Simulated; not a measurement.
# Nb(NH)Cl3 (Cl₃HNNb): single points with varied inputs

How do the results and run time of Nb(NH)Cl3 (Cl₃HNNb) respond when the settings are drawn wide?

Program: an electronic-structure code, Gaussian basis. Level of theory: the settings change from run to run. These are calculated values, not measurements.

2 further runs of the same task are left out: 2 set aside as unsound or not needed. Runs told in other sessions of the task aren't counted.

### Step 1. The geometry

An earlier PBE0-D4/def2-SVP relaxation fixed the geometry. Nb takes a core potential in def2 sets; no spin-orbit term is included.

6 atoms, charge 0, spin multiplicity 1.

Atoms are counted from 1 here; the program's logs count them from 0.

Bond lengths: Nb1–N2 1.719 Å, Nb1–Cl4 2.292 Å, Nb1–Cl5 2.292 Å, Nb1–Cl6 2.292 Å, N2–H3 1.017 Å. Angles: N2–Nb1–Cl4 106.8°, N2–Nb1–Cl5 106.8°, N2–Nb1–Cl6 106.8°, Cl4–Nb1–Cl5 112.0°, Cl4–Nb1–Cl6 112.0°, Cl5–Nb1–Cl6 112.0°, Nb1–N2–H3 180.0°.

### Step 2. revPBE0/def2-mTZVPP

Options: relativity set to scalar.

The input, in.yaml:

```yaml
crystal:
  periodic: [false, false, false]
  atoms:
    - {symbol: Nb, position_ang: [-0.005292, -0.002469, -0.410368]}
    - {symbol: N, position_ang: [0.016872, 0.007884, 1.308694]}
    - {symbol: H, position_ang: [0.029957, 0.013992, 2.325253]}
    - {symbol: Cl, position_ang: [2.179243, -0.001845, -1.102800]}
    - {symbol: Cl, position_ang: [-1.114541, 1.890629, -1.071763]}
    - {symbol: Cl, position_ang: [-1.106240, -1.908180, -1.049016]}
basis:
  gaussian: {orbitals: def2-mTZVPP}
hamiltonian: {xc: {name: revPBE0}, pseudopotentials: {relativity: scalar}}
```

Run with:

```console
$ dft run in.yaml --threads 4 --pin off --events-out ev --progress --plain --max-ram 3916MiB
```

Log:

```text
Functional definition: revPBE0
  name "revPBE0"
  cite "Zhang & Yang, Phys. Rev. Lett. 80, 890 (1998) doi:10.1103/PhysRevLett.80.890"
  cite "Adamo & Barone, J. Chem. Phys. 110, 6158 (1999) doi:10.1063/1.478522"
  cite "Perdew, Burke & Ernzerhof, Phys. Rev. Lett. 77, 3865 (1996) doi:10.1103/PhysRevLett.77.3865"
  parameter a = 0.25
  parameter kappa = 1.245
  parameter beta = 0.06672455060314922
  exchange = (1 - a)*pbe_x(kappa = kappa, mu = beta*pi^2/3) + a*exact_x
  correlation = pbe_c(beta = beta)
1396 factors; their error is unknown
mean field evaluation 1: about -40718.2165 eV, gradient 7.2e1 eV
mean field evaluation 2: about -40627.2516 eV, gradient 2.0e2 eV
mean field evaluation 4: about -40727.3664 eV, gradient 2.0e1 eV
mean field evaluation 8: about -40728.3398 eV, gradient 2.0e-1 eV
mean field evaluation 16: about -40728.5365 eV, gradient 1.1e-4 eV
mean field -40728.53654391 eV, -1496.7461111950 hartree, gradient 2.7e-5 eV, S^2 0.000000; 0 other end points of the search recorded, 0 dependent functions left out
reference -40728.53659792 eV, -1496.7461131799 hartree; 36, 36 occupied and 107, 107 virtual orbitals, 1396 factors
Total energy: -40728.53659792 eV, -1496.7461131799 hartree
Relativity: scalar
```

It took 2.2 s on 4 threads of Arm Neoverse V1, shared host.

### Step 3. PBEsol/def2-SVPD

This run has unrestricted orbitals, D4 dispersion.

Edit in.yaml of step 2 so:

```diff
@@ -10,3 +10,6 @@
 basis:
-  gaussian: {orbitals: def2-mTZVPP}
-hamiltonian: {xc: {name: revPBE0}, pseudopotentials: {relativity: scalar}}
+  gaussian: {orbitals: def2-SVPD}
+magnetization: {spin_polarized: true, initial_magnetization: 0}
+hamiltonian: {xc: {name: PBEsol}, dispersion: d4}
+scf: {omitted_lower_state_checks: [starts]}
+output: {forces: true}
```

Launched as before.

Log:

```text
Functional definition: PBEsol
  name "PBEsol"
  cite "Perdew et al., Phys. Rev. Lett. 100, 136406 (2008) doi:10.1103/PhysRevLett.100.136406"
  cite "Perdew, Burke & Ernzerhof, Phys. Rev. Lett. 77, 3865 (1996) doi:10.1103/PhysRevLett.77.3865"
  parent pbesol
  exchange = pbesol_x
  correlation = pbesol_c
these checks for a lower state are left out or cut short: starts
1344 factors; their error is unknown
mean field evaluation 1: about -40527.2315 eV, gradient 5.3e1 eV
mean field evaluation 2: about -40403.7417 eV, gradient 1.4e2 eV
mean field evaluation 4: about -40532.5277 eV, gradient 3.5e1 eV
mean field evaluation 8: about -40538.6678 eV, gradient 9.7e-2 eV
mean field evaluation 16: about -40538.6266 eV, gradient 9.8e-5 eV
mean field -40538.62660362 eV, -1489.7670496149 hartree, gradient 2.7e-5 eV, S^2 0.000000; 0 other end points of the search recorded, 0 dependent functions left out
the calculation of the forces begins
reference -40538.62665832 eV, -1489.7670516252 hartree; 36, 36 occupied and 107, 107 virtual orbitals, 1344 factors
Total energy: -40538.71195576 eV, -1489.7701862484 hartree
Atom 0 at    -0.005292    -0.002469    -0.410368 Å, force    -0.014409    -0.006679    -1.117308 eV/Å
Atom 1 at     0.016872     0.007884     1.308694 Å, force     0.008431     0.003921     0.657645 eV/Å
Atom 2 at     0.029957     0.013992     2.325253 Å, force     0.004835     0.002258     0.373682 eV/Å
Atom 3 at     2.179243    -0.001845    -1.102800 Å, force     0.019436     0.000213     0.028399 eV/Å
Atom 4 at    -1.114541     1.890629    -1.071763 Å, force    -0.009177     0.016698     0.028684 eV/Å
Atom 5 at    -1.106240    -1.908180    -1.049016 Å, force    -0.009116    -0.016412     0.028898 eV/Å
Dipole moment:     0.004391     0.002045     0.340775 e Å
Checks for a lower state left out: starts
```

It took 3.7 s on 4 threads of Arm Neoverse V1, shared host.

Largest force 1.117 eV/Å, dipole 1.64 D, ⟨S²⟩ 0.000.

### Step 4. HF/ANO-RCC-VTZP

Options: charge +1, multiplicity 2.

Edit in.yaml of step 3 so:

```diff
@@ -10,6 +10,5 @@
 basis:
-  gaussian: {orbitals: def2-SVPD}
-magnetization: {spin_polarized: true, initial_magnetization: 0}
-hamiltonian: {xc: {name: PBEsol}, dispersion: d4}
-scf: {omitted_lower_state_checks: [starts]}
-output: {forces: true}
+  gaussian: {orbitals: ANO-RCC-VTZP}
+total_charge: 1
+magnetization: {spin_polarized: true, initial_magnetization: 1}
+hamiltonian: {xc: {name: HF}}
```

Launched as before.

Log:

```text
Functional definition: HF
  name "HF"
  cite "Fock, Z. Phys. 61, 126 (1930) doi:10.1007/BF01340294"
  parent pbe
  exchange = exact_x
  correlation = 0
1432 factors; integrals over basis functions are off by at most 1.1e-3 eV
mean field evaluation 1: about -142986.5715 eV, gradient 4.1e1 eV
mean field evaluation 2: about -142986.6695 eV, gradient 4.1e1 eV
mean field evaluation 4: about -142993.9554 eV, gradient 5.3e0 eV
mean field evaluation 8: about -142994.9023 eV, gradient 1.2e0 eV
mean field evaluation 16: about -142995.0317 eV, gradient 1.9e-5 eV
mean field evaluation 32: about -142995.0324 eV, gradient 2.2e-2 eV
mean field evaluation 64: about -142983.4003 eV, gradient 3.0e1 eV
mean field evaluation 96: about -142995.0247 eV, gradient 5.7e-1 eV
mean field evaluation 128: about -142995.0320 eV, gradient 3.3e-2 eV
mean field evaluation 160: about -142995.0318 eV, gradient 1.5e-3 eV
mean field evaluation 192: about -142990.2473 eV, gradient 6.9e0 eV
mean field evaluation 224: about -142993.2219 eV, gradient 2.5e0 eV
mean field evaluation 256: about -142991.9900 eV, gradient 2.4e0 eV
mean field evaluation 288: about -142983.1225 eV, gradient 2.8e1 eV
mean field evaluation 320: about -142995.0302 eV, gradient 2.4e-1 eV
mean field evaluation 352: about -142995.0320 eV, gradient 1.3e-2 eV
mean field evaluation 384: about -142995.0318 eV, gradient 1.5e-3 eV
mean field evaluation 416: about -142989.9184 eV, gradient 6.4e0 eV
mean field evaluation 448: about -142993.7893 eV, gradient 2.5e0 eV
mean field evaluation 480: about -142995.0318 eV, gradient 1.6e-3 eV
mean field evaluation 512: about -142986.6819 eV, gradient 6.9e0 eV
mean field -142995.03250948 eV, -5254.9705192091 hartree, gradient 4.4e-6 eV, S^2 0.777763; 4 other end points of the search recorded, 0 dependent functions left out
reference -142995.03250948 eV, -5254.9705192091 hartree; 50, 49 occupied and 164, 165 virtual orbitals, 1432 factors
Total energy: -142995.03250948 eV, -5254.9705192091 hartree
Relativity: scalar
```

It took 1.7 min on 4 threads of Arm Neoverse V1, shared host; peak memory 1.2 GiB.

⟨S²⟩ 0.778.

### Step 5. The runs in one table

```
              level  charge  multiplicity  geometry  functions  energy (eV)     time
revPBE0/def2-mTZVPP       0             1   relaxed        143   -40728.537    2.2 s
   PBEsol/def2-SVPD       0             1   relaxed        143   -40538.712    3.7 s
    HF/ANO-RCC-VTZP       1             2   relaxed        214  -142995.033  1.7 min
```

### Step 6. Results

| quantity | value |
| --- | --- |
| runs | 3 |
| quickest | revPBE0/def2-mTZVPP, 2.2 s |
| slowest | HF/ANO-RCC-VTZP, 1.7 min |
| spread of total energies, same state and geometry | 189.8 eV |

What this shows: Run time spans a factor of 47, from revPBE0/def2-mTZVPP to HF/ANO-RCC-VTZP. The jobs differ in tasks and options as well as level. Total energies at one charge and spin differ by 190 eV between levels, so only differences within one level mean anything. Some of these runs are scalar-relativistic and others not, which shifts the totals of all-electron atoms past neon by several eV an atom and more; core potentials, where a basis has them, take the core out of the total altogether. At the PBE0-D4/def2-SVP geometry and in the same state, the sound runs without point charges leave forces up to 1.12 eV/Å (PBEsol/def2-SVPD).
